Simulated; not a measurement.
# The series with 43 electrons, Lu²⁸⁺ to Po⁴¹⁺

An exercise on one series of results from a longer session: the logs are not shown, and one member is left open.

Method: scalar-relativistic Kohn-Sham, r2SCAN, spin-polarised, spherical densities, finite nucleus; open shells are filled with parallel spins first. Code: a radial shooting solver on a logarithmic mesh, Libxc functionals.

### The system

| Item | Value |
| --- | --- |
| electrons | 43 |
| ions | Lu²⁸⁺, Hf²⁹⁺, Ta³⁰⁺, W³¹⁺, Re³²⁺, Os³³⁺, Ir³⁴⁺, Pt³⁵⁺, Au³⁶⁺, Hg³⁷⁺, Tl³⁸⁺, Pb³⁹⁺, Bi⁴⁰⁺, Po⁴¹⁺ |
| configuration | NIST ground configuration of each |

Set-up of the first run:

Input:

```text
Z 71
configuration [Kr] 4d7 5s0 5p0
relativity scalar-relativistic
functional r2scan,r2scan
spin polarised
nucleus finite rms 5.37 fm
c 137.035999084
```

Steps of the session up to this table: Lu²⁸⁺, [Kr] 4d7; Hf²⁹⁺, [Kr] 4d7; Ta³⁰⁺, [Kr] 4d7; W³¹⁺, [Kr] 4d7; Re³²⁺, [Kr] 4d7; Os³³⁺, [Kr] 4d7; Ir³⁴⁺, [Kr] 4d7; Pt³⁵⁺, [Kr] 4d7; Au³⁶⁺, [Kr] 4d7; Hg³⁷⁺, [Kr] 4d7; Tl³⁸⁺, [Kr] 4d7; Pb³⁹⁺, [Kr] 4d7; Bi⁴⁰⁺, [Kr] 4d7; Po⁴¹⁺, [Kr] 4d7.

One table of the session follows, with a row left open; its other results are not shown here.

| ion | E (hartree) | ε(4d down) (eV) | ε(5s up, empty) (eV) | ε(5s down, empty) (eV) | ε(5p up, empty) (eV) |
| --- | --- | --- | --- | --- | --- |
| Lu²⁸⁺ | -14185.4806 | -1061.9 | -725.77 | -721.10 | -666.41 |
| Hf²⁹⁺ | -14662.9169 | -1126.1 | -770.22 | -765.42 | -707.71 |
| Ta³⁰⁺ | -15149.5889 | -1192.0 | -816.00 | -811.08 | -750.21 |
| W³¹⁺ | -15645.5953 | -1259.7 | -863.12 | -858.07 | -793.90 |
| Re³²⁺ | -16151.0478 | -1329.1 | -911.59 | -906.40 | -838.80 |
| Os³³⁺ | -16666.0000 | -1400.3 | -961.41 | -956.10 | -884.90 |
| Ir³⁴⁺ | -17190.6383 | -1473.3 | -1012.6 | -1007.2 | -932.21 |
| Pt³⁵⁺ | -17724.9853 | -1548.0 | -1065.2 | -1059.6 | -980.73 |
| Au³⁶⁺ | -18269.1992 | -1624.5 | -1119.1 | -1113.5 | -1030.5 |
| Hg³⁷⁺ | -18823.3548 | -1702.8 | -1174.5 | -1168.7 | -1081.4 |
| Tl³⁸⁺ | ? | ? | ? | ? | ? |
| Pb³⁹⁺ | -19962.0574 | -1864.7 | -1289.5 | -1283.5 | -1187.0 |
| Bi⁴⁰⁺ | -20546.8381 | -1948.3 | -1349.2 | -1343.0 | -1241.6 |
| Po⁴¹⁺ | -21142.0359 | -2033.7 | -1410.4 | -1404.0 | -1297.5 |

Q: Estimate the row for Tl³⁸⁺ from the others.

The run gave: E (hartree): -19387.6150; ε(4d down) (eV): -1782.9; ε(5s up, empty) (eV): -1231.3; ε(5s down, empty) (eV): -1225.4; ε(5p up, empty) (eV): -1133.6. In the column «E (hartree)» it lies between Pb³⁹⁺ (-19962.0574) and Hg³⁷⁺ (-18823.3548).

Timing: 14 timed runs behind this needed 0.17 to 0.18 s of wall time each (median 0.17 s), on one thread (processor not recorded).
